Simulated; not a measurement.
# TaO3: symmetry broken, then relaxed, part 2 of 4

The task, for TaO3: disturb the structure and relax it again.

DFT r2SCAN, scalar-relativistic, plane waves, PAW. The steps go on from the part before.

## Step 4: Single point of the disturbed structure

Input file input.yaml:

```yaml
crystal:
  lattice:
    - [-3.9276404729, 0.0, 0.0]
    - [0.0, 3.9276404729, 3.9276404729]
    - [0.0, 3.9276404729, -3.9276404729]
  atoms:
    - { symbol: Ta, position: [0.4658833989, 0.5553261373, 0.0371777048] }
    - { symbol: Ta, position: [0.5048738002, -0.0079037339, 0.4946888993] }
    - { symbol: O, position: [0.0048738002, 0.4920962661, -0.0053111007], spin: 0.38 }
    - { symbol: O, position: [0.0048738002, -0.0079037339, 0.4946888993], spin: 0.38 }
    - { symbol: O, position: [0.5048738002, 0.7420962661, 0.7446888993], spin: 0.38 }
    - { symbol: O, position: [0.5048738002, 0.2420962661, 0.2446888993], spin: 0.38 }
    - { symbol: O, position: [0.5048738002, 0.7420962661, 0.2446888993], spin: 0.38 }
    - { symbol: O, position: [0.5048738002, 0.2420962661, 0.7446888993], spin: 0.38 }
basis:
  ecutwfc: 500
kpoints:
  mp_grid: { grid: [8, 6, 6] }
hamiltonian:
  xc: r2scan
scf:
  occupations: { method: gaussian, width: 0.15 }
output:
  forces: true
  stress: true
  eigenvalues: true
  populations: true
magnetization:
  spin_polarized: true
```

Command:

```console
> dft run input.yaml --threads 2 --pin off --max-ram 5120MiB --backend cpu --events-out ev --progress --plain --runs-dir out
```

The log of the run:

```text
Warning: RAYON_NUM_THREADS=2 ignored (pool sized by the plan → 2); use --threads N
Engine: dft, x86_64-unknown-linux-gnu
Pseudopotentials: kind: paw
Pseudopotential: Ta, paw, valence charge 13, recommended cutoff 500 eV (meta_gga), Ta.paw
Pseudopotential: O, paw, valence charge 6, recommended cutoff 500 eV (meta_gga), O.paw
Functional definition: r2SCAN
  parameter k0 = 0.174
  parameter k1 = 0.065
  parameter a1 = 4.9479
  exchange = r2scan_x(k0 = k0, k1 = k1, a1 = a1)
  correlation = r2scan_c
Crystal: 8 atoms, lattice volume = 121.178 Å³
Basis set: ecut = 500 eV, 3067 PW (Γ), exchange–correlation on 120×180×180 points (64 copies of the dense FFT grid, shifted against one another)
Bands: 41, of which v1, the nominal top of the filled ones, is band 31 counted from 1 (30 counted from 0)
Symmetry: 1 space group operations
Space group: P1 (ITA 1), of the structure as read, at distance tolerance 4.9e-5 Å
Magnetic group: BNS 1.1 (UNI 1), of the structure as read, at distance tolerance 4.9e-5 Å
k-points: 148 of 288 (time reversal used)
Non-local potential: Ta, projectors of the file, l = 0: 3, l = 1: 2, l = 2: 2, l = 3: 1
Non-local potential: O, projectors of the file, l = 0: 2, l = 1: 2, l = 2: 1
PAW form: soft (Blöchl's): semilocal exchange-correlation on the pseudo side does not see the compensation charge
PAW frozen core: Ta, regenerated for the run's functional (the file was generated under x = pbe(κ = 0.804, μ = 0.2195149727645171), c = pbe(β = 0.06672455060314922))
PAW frozen core: O, regenerated for the run's functional (the file was generated under x = pbe(κ = 0.804, μ = 0.2195149727645171), c = pbe(β = 0.06672455060314922))
PAW one-centre angular grid: Ta, 590 points (default); XC on 160 Gauss nodes
PAW one-centre angular grid: O, 302 points (default); XC on 160 Gauss nodes
Initial density: superposition of atomic densities (chi_scale 0.1, normalization cell, long waves kept (reshape's long-wave potential 0.05 eV rms))
Starting moments: Σ|m| = 2.28 μB on 6 of 8 sites
Initial wavefunctions: pseudopotential atomic-orbital guess
Functional: x = r2scan, c = r2scan; τ floored in thin density (d = 2e-4 eV/Å³)
SCF iter   1: F=—  HF=-23288.519730 eV  |F-HF|=—  |Δ(HF+E_count)|=         —  Δρ=4.94e-2 (↑3.05e-2 ↓4.94e-2)  dr2=6.94e0  dr2_τ=2.25e-1  dr2_m=3.61e-1  M=1.885 μB ∫|m|=2.376 μB  β_m=1.00  ethr=3.10e-3  ⟨swp⟩=5.2  Hψ=45760  notcnv=0
Mixer restart at iter 1: flushing history
preconditioner: auto → Kerker (q_TF=auto, 2.440 Å⁻¹)  [metal: Δε(μ)=0.002 eV  Ē_g=12.272 eV  σ=0.150 eV  W_gap=0.01  n_scr=30 (ndim 8)  ℏωp=22.9 eV  f_vac=0.123  D(μ)=2.64/eV (n_scr^D=18)]
spin=Collinear: Kerker preconditioning applied to the charge; magnetization (m = ρ↑ − ρ↓) channel mixes plain (no charge-response kernel on spin).
SCF iter   2: F=—  HF=-23292.130933 eV  |F-HF|=—  |Δ(HF+E_count)|=    3.61e0  Δρ=2.93e-2 (↑2.46e-2 ↓2.93e-2)  dr2=3.33e0  dr2_τ=2.28e-2  dr2_m=6.17e-2  M=1.996 μB ∫|m|=2.627 μB  β_m=1.00  ethr=3.10e-3  ⟨swp⟩=2.0  Hψ=19158  notcnv=0  defer=962  κ⁻¹=1.0e0(r=1)
SCF iter   3: F=—  HF=-23297.713331 eV  |F-HF|=—  |Δ(HF+E_count)|=    5.58e0  Δρ=1.77e-2 (↑1.66e-2 ↓1.77e-2)  dr2=1.59e0  dr2_τ=7.33e-3  dr2_m=4.10e-3  M=2.000 μB ∫|m|=2.695 μB  β_m=1.00  ethr=3.10e-3  ⟨swp⟩=2.8  Hψ=21345  notcnv=0  defer=964  κ⁻¹=7.8e-2(r=2)
SCF iter   4: F=—  HF=-23300.884749 eV  |F-HF|=—  |Δ(HF+E_count)|=    3.17e0  Δρ=1.01e-2 (↑9.79e-3 ↓1.01e-2)  dr2=5.88e-1  dr2_τ=2.40e-3  dr2_m=1.51e-3  M=2.000 μB ∫|m|=2.578 μB  β_m=1.00  ethr=2.57e-3  ⟨swp⟩=2.1  Hψ=21500  notcnv=0  defer=1015  κ⁻¹=3.1e-2(r=3)
SCF iter   5: F=—  HF=-23301.187286 eV  |F-HF|=—  |Δ(HF+E_count)|=   3.03e-1  Δρ=6.64e-3 (↑6.50e-3 ↓6.64e-3)  dr2=1.58e-1  dr2_τ=2.20e-3  dr2_m=2.35e-3  M=2.000 μB ∫|m|=2.497 μB  β_m=1.00  ethr=9.48e-4  ⟨swp⟩=2.0  Hψ=21375  notcnv=0  defer=1024  κ⁻¹=6.6e-3(r=4)
SCF iter   6: F=—  HF=-23301.191783 eV  |F-HF|=—  |Δ(HF+E_count)|=         —  Δρ=4.78e-3 (↑3.43e-3 ↓4.78e-3)  dr2=6.27e-2  dr2_τ=8.18e-4  dr2_m=1.98e-3  M=2.000 μB ∫|m|=2.521 μB  β_m=1.00  ethr=2.54e-4  ⟨swp⟩=1.4  Hψ=14475  notcnv=0  defer=1015
Mixer restart at iter 6: flushing history
SCF iter   7: F=—  HF=-23301.213295 eV  |F-HF|=—  |Δ(HF+E_count)|=   2.15e-2  Δρ=4.04e-3 (↑2.73e-3 ↓4.04e-3)  dr2=4.54e-2  dr2_τ=4.71e-4  dr2_m=1.09e-3  M=2.000 μB ∫|m|=2.514 μB  β_m=1.00  ethr=1.01e-4  ⟨swp⟩=1.0  Hψ=12544  notcnv=0  defer=1015  κ⁻¹=1.0e0(r=1)
SCF iter   8: F=—  HF=-23301.245188 eV  |F-HF|=—  |Δ(HF+E_count)|=   3.19e-2  Δρ=2.74e-3 (↑1.89e-3 ↓2.74e-3)  dr2=2.23e-2  dr2_τ=9.57e-5  dr2_m=3.21e-4  M=2.000 μB ∫|m|=2.507 μB  β_m=1.00  ethr=7.32e-5  ⟨swp⟩=2.0  Hψ=18527  notcnv=0  defer=1015  κ⁻¹=2.5e-2(r=2)
[... 9 lines left out ...]
SCF iter  18: F=—  HF=-23301.259535 eV  |F-HF|=—  |Δ(HF+E_count)|=   5.20e-6  Δρ=7.29e-5 (↑3.80e-5 ↓7.29e-5)  dr2=6.13e-6  dr2_τ=2.53e-8  dr2_m=3.79e-7  M=2.000 μB ∫|m|=2.491 μB  β_m=1.00  ethr=1.19e-8  ⟨swp⟩=2.0  Hψ=17844  notcnv=0  defer=1015  κ⁻¹=3.5e-5(r=8)
SCF iter  19: F=—  HF=-23301.259540 eV  |F-HF|=—  |Δ(HF+E_count)|=   5.49e-6  Δρ=7.18e-5 (↑3.67e-5 ↓7.18e-5)  dr2=5.71e-6  dr2_τ=2.14e-8  dr2_m=3.64e-7  M=2.000 μB ∫|m|=2.491 μB  β_m=1.00  ethr=9.89e-9  ⟨swp⟩=2.0  Hψ=18470  notcnv=0  defer=1015  κ⁻¹=5.5e-5(r=8)
SCF iter  20: F=—  HF=-23301.259542 eV  |F-HF|=—  |Δ(HF+E_count)|=   1.81e-6  Δρ=7.17e-5 (↑3.68e-5 ↓7.17e-5)  dr2=5.68e-6  dr2_τ=2.11e-8  dr2_m=3.60e-7  M=2.000 μB ∫|m|=2.491 μB  β_m=1.00  ethr=9.21e-9  ⟨swp⟩=2.0  Hψ=13725  notcnv=0  defer=1015  κ⁻¹=2.6e-5(r=8)
SCF iter  21: F=—  HF=-23301.259545 eV  |F-HF|=—  |Δ(HF+E_count)|=   2.79e-6  Δρ=7.13e-5 (↑3.65e-5 ↓7.13e-5)  dr2=5.60e-6  dr2_τ=1.94e-8  dr2_m=3.55e-7  M=2.000 μB ∫|m|=2.491 μB  β_m=1.00  ethr=9.16e-9  ⟨swp⟩=2.0  Hψ=16910  notcnv=0  defer=1015  κ⁻¹=2.5e-5(r=8)
SCF iter  22: F=—  HF=-23301.259553 eV  |F-HF|=—  |Δ(HF+E_count)|=   7.76e-6  Δρ=7.04e-5 (↑3.56e-5 ↓7.04e-5)  dr2=5.38e-6  dr2_τ=2.03e-8  dr2_m=3.59e-7  M=2.000 μB ∫|m|=2.491 μB  β_m=1.00  ethr=9.03e-9  ⟨swp⟩=2.0  Hψ=18759  notcnv=0  defer=1015  κ⁻¹=8.7e-5(r=8)
SCF iter  23: F=—  HF=-23301.259556 eV  |F-HF|=—  |Δ(HF+E_count)|=   3.38e-6  Δρ=7.01e-5 (↑3.55e-5 ↓7.01e-5)  dr2=5.35e-6  dr2_τ=1.94e-8  dr2_m=3.51e-7  M=2.000 μB ∫|m|=2.491 μB  β_m=1.00  ethr=8.68e-9  ⟨swp⟩=2.0  Hψ=17835  notcnv=0  defer=1015  κ⁻¹=1.4e-4(r=8)
SCF iter  24: F=—  HF=-23301.259564 eV  |F-HF|=—  |Δ(HF+E_count)|=   8.27e-6  Δρ=6.95e-5 (↑3.53e-5 ↓6.95e-5)  dr2=5.29e-6  dr2_τ=1.86e-8  dr2_m=3.39e-7  M=2.000 μB ∫|m|=2.492 μB  β_m=1.00  ethr=8.62e-9  ⟨swp⟩=2.1  Hψ=18867  notcnv=0  defer=1015  κ⁻¹=6.4e-5(r=8)
SCF iter  25: F=—  HF=-23301.259583 eV  |F-HF|=—  |Δ(HF+E_count)|=   1.84e-5  Δρ=6.85e-5 (↑3.52e-5 ↓6.85e-5)  dr2=5.21e-6  dr2_τ=1.93e-8  dr2_m=3.21e-7  M=2.000 μB ∫|m|=2.492 μB  β_m=1.00  ethr=8.54e-9  ⟨swp⟩=2.9  Hψ=21846  notcnv=0  defer=1015  κ⁻¹=6.5e-4(r=8)
SCF iter  26: F=—  HF=-23301.259606 eV  |F-HF|=—  |Δ(HF+E_count)|=   2.32e-5  Δρ=6.80e-5 (↑3.47e-5 ↓6.80e-5)  dr2=5.12e-6  dr2_τ=1.86e-8  dr2_m=3.27e-7  M=2.000 μB ∫|m|=2.492 μB  β_m=1.00  ethr=8.41e-9  ⟨swp⟩=3.0  Hψ=24493  notcnv=0  defer=1015  κ⁻¹=9.0e-4(r=8)
SCF iter  27: F=-23301.259600 eV  HF=-23301.259599 eV  |F-HF|=1.45e-6  |Δ(HF+E_count)|=   7.18e-6  Δρ=6.73e-5 (↑3.45e-5 ↓6.73e-5)  dr2=5.05e-6  dr2_τ=1.94e-8  dr2_m=3.21e-7  M=2.000 μB ∫|m|=2.492 μB  β_m=1.00  ethr=8.26e-9  ⟨swp⟩=2.1  Hψ=18825  notcnv=0  defer=1015  κ⁻¹=4.1e-3(r=8)
Error: SIGTERM received: cancelled by the caller after 27 completed SCF iterations
```

Run time: 3.4 min. Hardware: 2 threads of Intel Xeon Platinum 8488C (Sapphire Rapids), shared host.

It was stopped at the time limit.

(Part 2 of 4 ends here.)
